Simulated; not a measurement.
# GaNH (quartet): one geometry, many settings

Aim: run GaNH (quartet) at one geometry under a spread of methods and options, and see what each costs and gives.

Program: an electronic-structure code, Gaussian basis. Level of theory: the settings change from run to run. These are calculated values, not measurements.

21 further runs of the same task are left out: 8 for a known fault of the program, 3 that didn't finish, 10 set aside as unsound or not needed.

## Step 1: The system

The geometry is a PBE0/def2-TZVP stationary point (not a proven minimum). No spin-orbit coupling is included. The filled d shell of Ga may be among the frozen orbitals whatever the setting's name suggests; the logs give the count.

3 atoms, charge 0, spin multiplicity 4.

Atoms are counted from 1 here; the program's logs count them from 0.

Bond lengths: N1–Ga2 2.059 Å, N1–H3 1.033 Å. Angles: Ga2–N1–H3 103.2°.

Geometry (Å):

```xyz
3
charge 0, multiplicity 4
N     0.0000   -0.1296    1.6861
Ga    0.0000    0.0136   -0.3675
H     0.0000    0.8574    1.9917
```

## Step 2: CASCI(5,6)/6-31G

in.yaml

```yaml
crystal:
  periodic: [false, false, false]
  atoms:
    - {symbol: N, position_ang: [0.000000, -0.129588, 1.686081]}
    - {symbol: Ga, position_ang: [0.000000, 0.013637, -0.367511]}
    - {symbol: H, position_ang: [0.000000, 0.857448, 1.991733]}
basis:
  gaussian: {orbitals: 6-31G}
magnetization: {spin_polarized: false, initial_magnetization: 3}
correlation: {active_space: {window: {electrons: 5, orbitals: 6}, fixed_orbitals: true}}
```

Started as:

```sh
dft run in.yaml --threads 1 --pin off --events-out ev --progress --plain --max-ram 2393MiB
```

The program printed:

```text
Functional definition: HF
  name "HF"
  cite "Fock, Z. Phys. 61, 126 (1930) doi:10.1007/BF01340294"
  parent pbe
  exchange = exact_x
  correlation = 0
416 factors; integrals over basis functions are off by at most 3.2e-4 eV
mean field evaluation 1: about -53818.1294 eV, gradient 1.1e1 eV
mean field evaluation 2: about -53818.1703 eV, gradient 1.1e1 eV
mean field evaluation 4: about -53818.8590 eV, gradient 2.5e0 eV
mean field evaluation 8: about -53818.9033 eV, gradient 5.1e-1 eV
mean field evaluation 16: about -53818.9553 eV, gradient 3.4e-3 eV
mean field evaluation 32: about -53817.2439 eV, gradient 2.7e-6 eV
mean field evaluation 64: about -53817.2439 eV, gradient 2.5e-6 eV
mean field evaluation 96: about -53816.8388 eV, gradient 3.5e-1 eV
mean field evaluation 128: about -53818.9534 eV, gradient 4.8e-1 eV
mean field evaluation 160: about -53817.2439 eV, gradient 3.8e-5 eV
mean field -53818.95529608 eV, -1977.8101273328 hartree, gradient 3.0e-6 eV, S^2 3.750000; 13 other end points of the search recorded, 0 dependent functions left out
reference -53818.95529608 eV, -1977.8101273328 hartree; 21, 18 occupied and 19, 22 virtual orbitals, 416 factors
state -53819.15144404 eV, -1977.8173356374 hartree
Total energy: -53819.15144404 eV, -1977.8173356374 hartree
```

It took 1.9 s on 1 thread of Arm Neoverse V2, shared host.

From the report: 46 determinants; active occupations 1.98, 1.00, 1.00, 1.00, 0.02, 0.01.

## Step 3: HF/cc-pVDZ

in.yaml

```yaml
crystal:
  periodic: [false, false, false]
  atoms:
    - {symbol: N, position_ang: [0.000000, -0.129588, 1.686081]}
    - {symbol: Ga, position_ang: [0.000000, 0.013637, -0.367511]}
    - {symbol: H, position_ang: [0.000000, 0.857448, 1.991733]}
basis:
  gaussian: {orbitals: cc-pVDZ}
magnetization: {spin_polarized: true, initial_magnetization: 3}
hamiltonian: {xc: hf, pseudopotentials: {relativity: scalar}}
accuracy: high
output: {orbitals: {seedname: orbitals}}
```

Launched as before.

The program printed:

```text
Functional definition: HF
  name "HF"
  cite "Fock, Z. Phys. 61, 126 (1930) doi:10.1007/BF01340294"
  parent pbe
  exchange = exact_x
  correlation = 0
939 factors; integrals over basis functions are off by at most 4.5e-9 eV
mean field evaluation 1: about -54237.0224 eV, gradient 8.9e0 eV
mean field evaluation 2: about -54237.0571 eV, gradient 9.0e0 eV
mean field evaluation 4: about -54237.8328 eV, gradient 1.5e0 eV
mean field evaluation 8: about -54237.8697 eV, gradient 1.1e-2 eV
mean field evaluation 16: about -54237.4292 eV, gradient 4.5e0 eV
mean field evaluation 32: about -54237.8631 eV, gradient 2.2e-2 eV
mean field evaluation 64: about -54237.8380 eV, gradient 5.2e-1 eV
mean field evaluation 96: about -54237.8694 eV, gradient 5.0e-2 eV
mean field evaluation 128: about -54235.0454 eV, gradient 2.9e0 eV
mean field -54237.86968390 eV, -1993.2049471347 hartree, gradient 2.7e-8 eV, S^2 3.813961; 5 other end points of the search recorded, 0 dependent functions left out
reference -54237.86968390 eV, -1993.2049471347 hartree; 21, 18 occupied and 25, 28 virtual orbitals, 939 factors
Total energy: -54237.86968390 eV, -1993.2049471347 hartree
Relativity: scalar
```

Run time: 2.6 s. Hardware: 1 thread of Arm Neoverse V2, shared host.

From the report: ⟨S²⟩ of the determinant 3.814 (pure quartet: 3.75).

## Step 4: CISD/cc-pVDZ

in.yaml

```yaml
crystal:
  periodic: [false, false, false]
  atoms:
    - {symbol: N, position_ang: [0.000000, -0.129588, 1.686081]}
    - {symbol: Ga, position_ang: [0.000000, 0.013637, -0.367511]}
    - {symbol: H, position_ang: [0.000000, 0.857448, 1.991733]}
basis:
  gaussian: {orbitals: cc-pVDZ}
magnetization: {spin_polarized: false, initial_magnetization: 3}
correlation: {active_space: {ras: {orbitals: [3, 3, 25], electrons: 9, max_holes: 2, max_particles: 2}, fixed_orbitals: true}}
accuracy: high
```

Same command.

The program printed, shortened:

```text
Functional definition: HF
  name "HF"
  cite "Fock, Z. Phys. 61, 126 (1930) doi:10.1007/BF01340294"
  parent pbe
[...]
941 factors; integrals over basis functions are off by at most 4.5e-9 eV
[...]
mean field -53827.49818385 eV, -1978.1240726680 hartree, gradient 8.2e-8 eV, S^2 3.750000; 16 other end points of the search recorded, 0 dependent functions left out
reference -53827.49818385 eV, -1978.1240726680 hartree; 21, 18 occupied and 25, 28 virtual orbitals, 941 factors
state -53832.48895404 eV, -1978.3074800894 hartree
Total energy: -53832.48895404 eV, -1978.3074800894 hartree
```

Run time: 6 s. Hardware: 1 thread of Arm Neoverse V2, shared host.

From the report: 39,191 determinants.

## Step 5: CCSD on ROHF/cc-pVDZ

in.yaml: that of step 4 with these lines changed.

```diff
@@ -9,3 +9,3 @@
 magnetization: {spin_polarized: false, initial_magnetization: 3}
-correlation: {active_space: {ras: {orbitals: [3, 3, 25], electrons: 9, max_holes: 2, max_particles: 2}, fixed_orbitals: true}}
-accuracy: high
+hamiltonian: {pseudopotentials: {relativity: scalar}}
+correlation: {method: ccsd, electrons: outside_noble_gas}
```

Same command.

The program printed, shortened:

```text
Functional definition: HF
  name "HF"
  cite "Fock, Z. Phys. 61, 126 (1930) doi:10.1007/BF01340294"
  parent pbe
[...]
504 factors; integrals over basis functions are off by at most 1.4e-3 eV
[...]
mean field -54237.45227203 eV, -1993.1896075316 hartree, gradient 1.7e-6 eV, S^2 3.750000; 16 other end points of the search recorded, 0 dependent functions left out
[...]
determinant -54237.45227203 eV, -1993.1896075316 hartree, with singles and doubles -54242.84331490 eV, -1993.3877247027 hartree
determinant -54237.38148403 eV, -1993.1870061206 hartree, with singles and doubles -54242.78048557 eV, -1993.3854157675 hartree
determinant -54235.50485010 eV, -1993.1180410955 hartree, with singles and doubles -54240.70463550 eV, -1993.3091296845 hartree
determinant -54235.26209146 eV, -1993.1091198801 hartree, with singles and doubles -54240.60867483 eV, -1993.3056031950 hartree
determinant -54235.06684009 eV, -1993.1019445247 hartree, with singles and doubles -54240.18371109 eV, -1993.2899860654 hartree
determinant -54234.04309895 eV, -1993.0643227315 hartree, with singles and doubles -54239.70045831 eV, -1993.2722268533 hartree
determinant -54237.45227203 eV, -1993.1896075316 hartree, with singles and doubles -54242.84356214 eV, -1993.3877337888 hartree
determinant -54237.38148403 eV, -1993.1870061206 hartree, with singles and doubles -54242.78104436 eV, -1993.3854363028 hartree
15 core orbitals not correlated, not the lowest: weight in the atoms' cores, before any rotation towards them, 0.577 or more for the frozen orbitals, at most 0.443 for the correlated occupied ones
reference -54237.45227203 eV, -1993.1896075316 hartree; 6, 3 occupied and 25, 28 virtual orbitals, 504 factors
second order -4.28477267 eV of doubles, -0.20788574 eV of singles
cycle   1  -5.39129268 eV  change   -2.6e-6 eV  update   1.9e-6
Total energy: -54242.84356471 eV, -1993.3877338832 hartree
Relativity: scalar
```

Run time: 8 s. Hardware: 1 thread of Arm Neoverse V2, shared host.

From the report: correlation -5.3913 eV; T1 0.057; largest double amplitude 0.07.

## Step 6: BCCD(T) on ROHF/def2-mTZVP

in.yaml

```yaml
crystal:
  periodic: [false, false, false]
  atoms:
    - {symbol: N, position_ang: [0.000000, -0.129588, 1.686081]}
    - {symbol: Ga, position_ang: [0.000000, 0.013637, -0.367511]}
    - {symbol: H, position_ang: [0.000000, 0.857448, 1.991733]}
basis:
  gaussian: {orbitals: def2-mTZVP, point_charges: [{charge: 0.50, position_ang: [2.965, 0.071, 0.732]}]}
magnetization: {spin_polarized: false, initial_magnetization: 3}
correlation: {method: bccd_t, electrons: outside_noble_gas, diis_vectors: 4}
```

Same command.

The program printed, shortened:

```text
Functional definition: HF
  name "HF"
  cite "Fock, Z. Phys. 61, 126 (1930) doi:10.1007/BF01340294"
  parent pbe
[...]
519 factors; integrals over basis functions are off by at most 1.2e-3 eV
[...]
mean field -53828.91625038 eV, -1978.1761856514 hartree, gradient 3.0e-6 eV, S^2 3.750000; 12 other end points of the search recorded, 0 dependent functions left out
determinant -53828.91625038 eV, -1978.1761856514 hartree, with singles and doubles -53834.45282883 eV, -1978.3796511566 hartree
determinant -53828.51989081 eV, -1978.1616197060 hartree, with singles and doubles -53834.09201150 eV, -1978.3663913643 hartree
determinant -53826.96028888 eV, -1978.1043053923 hartree, with singles and doubles -53832.26975105 eV, -1978.2994245282 hartree
determinant -53825.59665801 eV, -1978.0541928822 hartree, with singles and doubles -53831.40319773 eV, -1978.2675792811 hartree
determinant -53828.91625038 eV, -1978.1761856514 hartree, with singles and doubles -53834.44642839 eV, -1978.3794159448 hartree
determinant -53828.51989081 eV, -1978.1616197060 hartree, with singles and doubles -53834.08366572 eV, -1978.3660846628 hartree
[...]
15 core orbitals not correlated, not the lowest: weight in the atoms' cores, before any rotation towards them, 0.596 or more for the frozen orbitals, at most 0.413 for the correlated occupied ones
reference -53828.91625038 eV, -1978.1761856514 hartree; 6, 3 occupied and 37, 40 virtual orbitals, 519 factors
second order -4.45195669 eV of doubles, -0.23861312 eV of singles
cycle   1  -5.52961098 eV  change    5.7e-4 eV  update   2.4e-2
[...]
cycle  17  -5.51527515 eV  change    2.8e-6 eV  update   9.2e-6
perturbative correction -0.17466024 eV, -0.0064186455 hartree
Total energy: -53834.60618576 eV, -1978.3852869202 hartree
```

Wall time 13 s (1 thread of Arm Neoverse V2, shared host).

From the report: correlation -5.6899 eV; largest double amplitude 0.07.

## Step 7: The runs in one table

Where basis and cores are those of an earlier UCCSDT(Q)/cc-pVDZ run (-53833.1092 eV), and the state is the same kind, the miss against it is given.

| level | correlated | functions | energy (eV) | from UCCSDT(Q) (meV) | time |
| --- | --- | --- | --- | --- | --- |
| CASCI(5,6)/6-31G |  | 40 | -53819.1514 |  | 1.9 s |
| HF/cc-pVDZ (relativity set) |  | 46 | -54237.8697 |  | 2.6 s |
| CISD/cc-pVDZ | outside noble gas | 46 | -53832.4890 | 620.2 | 6 s |
| CCSD on ROHF/cc-pVDZ (relativity set) | outside noble gas | 46 | -54242.8436 |  | 8 s |
| BCCD(T) on ROHF/def2-mTZVP (beside a point charge) | outside noble gas | 58 | -53834.6062 |  | 13 s |

## Step 8: Results

```
quantity                                                     value
    runs                                                         5
quickest                                   CASCI(5,6)/6-31G, 1.9 s
 slowest  BCCD(T) on ROHF/def2-mTZVP (beside a point charge), 13 s
```

Total energies in different bases, with other cores or another treatment of relativity can't be set against each other. BCCD(T) on ROHF/def2-mTZVP (beside a point charge) took 6 times as long as CASCI(5,6)/6-31G; the jobs differ in more than the method.
